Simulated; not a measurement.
# BH₅OS₂Si: single points with varied inputs, part 2 of 2

Gaussian basis; the settings change from run to run. Earlier steps stand in the parts before.

## (7) SPW92/def2-SVPD

Set apart from the defaults: multiplicity 3, restricted open-shell orbitals, atoms shaken by 0.15 Å.

The input, in.yaml:

```yaml
crystal:
  periodic: [false, false, false]
  atoms:
    - {symbol: Si, position_ang: [-1.165327, 0.351685, 1.237731]}
    - {symbol: O, position_ang: [0.200464, -0.451026, 0.210323]}
    - {symbol: B, position_ang: [0.726598, -0.272012, -1.110999]}
    - {symbol: S, position_ang: [2.214666, -0.926061, -1.090578]}
    - {symbol: S, position_ang: [0.816836, 1.362643, -1.748628]}
    - {symbol: H, position_ang: [-0.736407, 0.173746, 2.428261]}
    - {symbol: H, position_ang: [-1.507135, 1.487071, 0.535842]}
    - {symbol: H, position_ang: [-2.274301, -0.828022, 1.225287]}
    - {symbol: H, position_ang: [1.790265, -2.374826, -0.311202]}
    - {symbol: H, position_ang: [0.094724, 1.972689, -1.213657]}
basis:
  gaussian: {orbitals: def2-SVPD}
magnetization: {spin_polarized: false, initial_magnetization: 2}
hamiltonian: {xc: {name: SPW92}}
output: {forces: true}
```

Run with:

```
dft run in.yaml --threads 4 --pin off --events-out ev --progress --plain --max-ram 10444MiB
```

The log of the run (excerpt; [...] marks lines left out):

```text
Functional definition: SPW92
  name "SPW92"
  cite "Dirac, Proc. Camb. Phil. Soc. 26, 376 (1930) doi:10.1017/S0305004100016108"
  cite "Slater, Phys. Rev. 81, 385 (1951) doi:10.1103/PhysRev.81.385"
  cite "Perdew & Wang, Phys. Rev. B 45, 13244 (1992) doi:10.1103/PhysRevB.45.13244"
[...]
1432 factors; their error is unknown
[...]
mean field -32207.64130622 eV, -1183.6089868801 hartree, gradient 1.5e-5 eV, S^2 2.000000; 10 other end points of the search recorded, 0 dependent functions left out
[...]
reference -32207.64136408 eV, -1183.6089890064 hartree; 33, 31 occupied and 128, 130 virtual orbitals, 1432 factors
Total energy: -32207.64136408 eV, -1183.6089890064 hartree
Atom 0 at    -1.165327     0.351685     1.237731 Å, force    -0.148545    -5.018379    -6.191825 eV/Å
Atom 1 at     0.200464    -0.451026     0.210323 Å, force    -2.024142     1.018756     0.498120 eV/Å
Atom 2 at     0.726598    -0.272012    -1.110999 Å, force    -5.664987     1.446294     2.866792 eV/Å
Atom 3 at     2.214666    -0.926061    -1.090578 Å, force     5.215828    -3.971893     0.473967 eV/Å
Atom 4 at     0.816836     1.362643    -1.748628 Å, force    10.221860    -5.811232    -8.812943 eV/Å
Atom 5 at    -0.736407     0.173746     2.428261 Å, force     2.270145     0.082243     5.891074 eV/Å
Atom 6 at    -1.507135     1.487071     0.535842 Å, force    -0.688524     2.444574    -0.939511 eV/Å
Atom 7 at    -2.274301    -0.828022     1.225287 Å, force     0.704301     1.280299    -0.334990 eV/Å
Atom 8 at     1.790265    -2.374826    -0.311202 Å, force     0.425416     0.722490    -0.707146 eV/Å
Atom 9 at     0.094724     1.972689    -1.213657 Å, force   -10.311352     7.806850     7.256461 eV/Å
Dipole moment:    -0.398908     0.418906     0.317976 e Å
```

It took 9.5 s on 4 threads of Arm Neoverse V1, shared host; peak memory 0.36 GiB.

Largest force 14.830 eV/Å, dipole 3.17 D.

## (8) SPW92/x2c-TZVPPall

The input, in.yaml:

```yaml
crystal:
  periodic: [false, false, false]
  atoms:
    - {symbol: Si, position_ang: [-1.173493, 0.125832, 1.075725]}
    - {symbol: O, position_ang: [0.073418, -0.500420, 0.203597]}
    - {symbol: B, position_ang: [0.932515, -0.191435, -0.793093]}
    - {symbol: S, position_ang: [2.208542, -1.380734, -1.297986]}
    - {symbol: S, position_ang: [0.927911, 1.377329, -1.717556]}
    - {symbol: H, position_ang: [-0.717839, 0.311946, 2.472894]}
    - {symbol: H, position_ang: [-1.609350, 1.432983, 0.515767]}
    - {symbol: H, position_ang: [-2.295627, -0.838512, 1.019376]}
    - {symbol: H, position_ang: [1.856765, -2.311685, -0.396782]}
    - {symbol: H, position_ang: [-0.119943, 1.923495, -1.079041]}
basis:
  gaussian: {orbitals: x2c-TZVPPall}
hamiltonian: {xc: {name: SPW92}}
output: {forces: true}
```

Same command.

The log of the run (excerpt; [...] marks lines left out):

```text
Functional definition: SPW92
  name "SPW92"
  cite "Dirac, Proc. Camb. Phil. Soc. 26, 376 (1930) doi:10.1017/S0305004100016108"
  cite "Slater, Phys. Rev. 81, 385 (1951) doi:10.1103/PhysRev.81.385"
  cite "Perdew & Wang, Phys. Rev. B 45, 13244 (1992) doi:10.1103/PhysRevB.45.13244"
[...]
1502 factors; their error is unknown
[...]
mean field -32306.45167089 eV, -1187.2402008059 hartree, gradient 1.8e-5 eV, S^2 0.000000; 0 other end points of the search recorded, 0 dependent functions left out
[...]
reference -32306.45171245 eV, -1187.2402023330 hartree; 32, 32 occupied and 226, 226 virtual orbitals, 1502 factors
Total energy: -32306.45171245 eV, -1187.2402023330 hartree
Relativity: scalar
Atom 0 at    -1.173493     0.125832     1.075725 Å, force     0.174109    -0.063315    -0.128375 eV/Å
Atom 1 at     0.073418    -0.500420     0.203597 Å, force     0.009323    -0.008559    -0.001310 eV/Å
Atom 2 at     0.932515    -0.191435    -0.793093 Å, force     0.026460     0.021442    -0.037635 eV/Å
Atom 3 at     2.208542    -1.380734    -1.297986 Å, force    -0.009044     0.379785    -0.221894 eV/Å
Atom 4 at     0.927911     1.377329    -1.717556 Å, force     0.318596    -0.316579    -0.105401 eV/Å
Atom 5 at    -0.717839     0.311946     2.472894 Å, force     0.056836     0.018540     0.141716 eV/Å
Atom 6 at    -1.609350     1.432983     0.515767 Å, force    -0.023623     0.172537    -0.103600 eV/Å
Atom 7 at    -2.295627    -0.838512     1.019376 Å, force    -0.111533    -0.104514    -0.015380 eV/Å
Atom 8 at     1.856765    -2.311685    -0.396782 Å, force    -0.127532    -0.185683     0.235288 eV/Å
Atom 9 at    -0.119943     1.923495    -1.079041 Å, force    -0.313592     0.086348     0.236591 eV/Å
Dipole moment:    -0.358930    -0.005254     0.349983 e Å
```

Run time: 2.4 s. Hardware: 4 threads of Arm Neoverse V1, shared host; peak memory 0.38 GiB.

Largest force 0.461 eV/Å, dipole 2.41 D.

## (9) B2PLYP/STO-3G

Options: density fitting with def2-universal-jkfit, finite nuclei.

in.yaml: that of step 8 with these lines changed.

```diff
@@ -14,4 +14,4 @@
 basis:
-  gaussian: {orbitals: x2c-TZVPPall}
-hamiltonian: {xc: {name: SPW92}}
+  gaussian: {orbitals: STO-3G, fitting: {mean_field: def2-universal-jkfit}, nuclear_model: gaussian}
+hamiltonian: {xc: {name: B2PLYP}}
 output: {forces: true}
```

Same command.

The log of the run (excerpt; [...] marks lines left out):

```text
Functional definition: B2PLYP
  name "B2PLYP"
  cite "Grimme, J. Chem. Phys. 124, 034108 (2006) doi:10.1063/1.2148954"
  cite "Becke, Phys. Rev. A 38, 3098 (1988) doi:10.1103/PhysRevA.38.3098"
  cite "Lee, Yang & Parr, Phys. Rev. B 37, 785 (1988) doi:10.1103/PhysRevB.37.785"
[...]
626 factors; integrals over basis functions are off by at most 8.7e-3 eV
[...]
mean field -31969.88846184 eV, -1174.8717310038 hartree, gradient 2.0e-6 eV, S^2 0.000000; 0 other end points of the search recorded, 0 dependent functions left out
17 core orbitals not correlated: weight in the atoms' cores, before any rotation towards them, 1.000 or more for the frozen orbitals, at most 0.000 for the correlated occupied ones
reference -31969.88858610 eV, -1174.8717355702 hartree; 15, 15 occupied and 10, 10 virtual orbitals, 626 factors
second order -6.37159185 eV of doubles, -0.00000000 eV of singles
[...]
Atom 0 at    -1.173493     0.125832     1.075725 Å, force    -1.429747     1.034650     0.771410 eV/Å
Atom 1 at     0.073418    -0.500420     0.203597 Å, force     1.442686    -0.831789    -0.905980 eV/Å
Atom 2 at     0.932515    -0.191435    -0.793093 Å, force    -0.486250     0.352572     0.269679 eV/Å
Atom 3 at     2.208542    -1.380734    -1.297986 Å, force    -0.184471     0.367234    -0.049204 eV/Å
Atom 4 at     0.927911     1.377329    -1.717556 Å, force     0.333933    -0.315286    -0.133083 eV/Å
Atom 5 at    -0.717839     0.311946     2.472894 Å, force    -0.302239    -0.153452    -0.910710 eV/Å
Atom 6 at    -1.609350     1.432983     0.515767 Å, force     0.208462    -0.890515     0.473118 eV/Å
Atom 7 at    -2.295627    -0.838512     1.019376 Å, force     0.755519     0.611618     0.056467 eV/Å
Atom 8 at     1.856765    -2.311685    -0.396782 Å, force    -0.082220    -0.281896     0.246434 eV/Å
Atom 9 at    -0.119943     1.923495    -1.079041 Å, force    -0.255673     0.106864     0.181867 eV/Å
Dipole moment:    -0.449708     0.018104     0.426442 e Å
```

Run time: 1.5 s. Hardware: 4 threads of Arm Neoverse V1, shared host.

Largest force 1.926 eV/Å, dipole 2.98 D.

## (10) B97/def2-TZVPD

in.yaml: that of step 9 with these lines changed.

```diff
@@ -14,4 +14,3 @@
 basis:
-  gaussian: {orbitals: STO-3G, fitting: {mean_field: def2-universal-jkfit}, nuclear_model: gaussian}
-hamiltonian: {xc: {name: B2PLYP}}
-output: {forces: true}
+  gaussian: {orbitals: def2-TZVPD}
+hamiltonian: {xc: {name: B97}}
```

Same command.

The log of the run (excerpt; [...] marks lines left out):

```text
Functional definition: B97
  name "B97"
  cite "Becke, J. Chem. Phys. 107, 8554 (1997) doi:10.1063/1.475007"
[...]
      + integral(e_c_pw_opposite_spin*poly(b97_u_opposite, cos0, cos1, cos2))
1485 factors; their error is unknown
[...]
mean field -32354.36691165 eV, -1189.0010534257 hartree, gradient 3.5e-5 eV, S^2 0.000000; 0 other end points of the search recorded, 0 dependent functions left out
reference -32354.36695875 eV, -1189.0010551564 hartree; 32, 32 occupied and 225, 225 virtual orbitals, 1485 factors
Total energy: -32354.36695875 eV, -1189.0010551564 hartree
```

Run time: 9 s. Hardware: 4 threads of Arm Neoverse V1, shared host; peak memory 0.68 GiB.

## (11) All runs side by side

```
              level  charge  multiplicity  geometry  functions  energy (eV)   time
PBE-QIDH/def2-TZVPD       1             2   relaxed        257   -32396.796   42 s
      HF/def2-TZVPP       0             1   relaxed        258   -32291.367  4.6 s
  wPBEh/aug-cc-pVDZ      -1             2   relaxed        172   -32344.468   39 s
      wB97/def2-SVP       0             1   relaxed        107   -32413.386  3.4 s
     PBE0-DH/6-31G*       0             1    shaken         97   -32335.035  4.3 s
    SPW92/def2-SVPD       0             3    shaken        161   -32207.641  9.5 s
 SPW92/x2c-TZVPPall       0             1   relaxed        258   -32306.452  2.4 s
      B2PLYP/STO-3G       0             1   relaxed         42   -31971.609  1.5 s
     B97/def2-TZVPD       0             1   relaxed        257   -32354.367    9 s
```

## (12) Results

This closing draws on all 2 parts.

```
                                         quantity                      value
                                             runs                          9
                                         quickest       B2PLYP/STO-3G, 1.5 s
                                          slowest  PBE-QIDH/def2-TZVPD, 42 s
spread of total energies, same state and geometry                   441.8 eV
                  dipole, same state and geometry             2.41 to 2.98 D
```

PBE-QIDH/def2-TZVPD took 28 times as long as B2PLYP/STO-3G. The jobs differ in tasks and options as well as level. Total energies at one charge and spin differ by 442 eV between levels, so only differences within one level mean anything. Some of these runs are scalar-relativistic and others not, which shifts the totals of all-electron atoms past neon by several eV an atom and more; core potentials, where a basis has them, take the core out of the total altogether. At the PBE0-D4/def2-TZVP geometry and in the same state, the sound runs without point charges leave forces up to 1.93 eV/Å (B2PLYP/STO-3G), against 10.1 eV/Å where the atoms were moved. At that geometry and state the dipole changes by 24 % between the lowest and highest value.
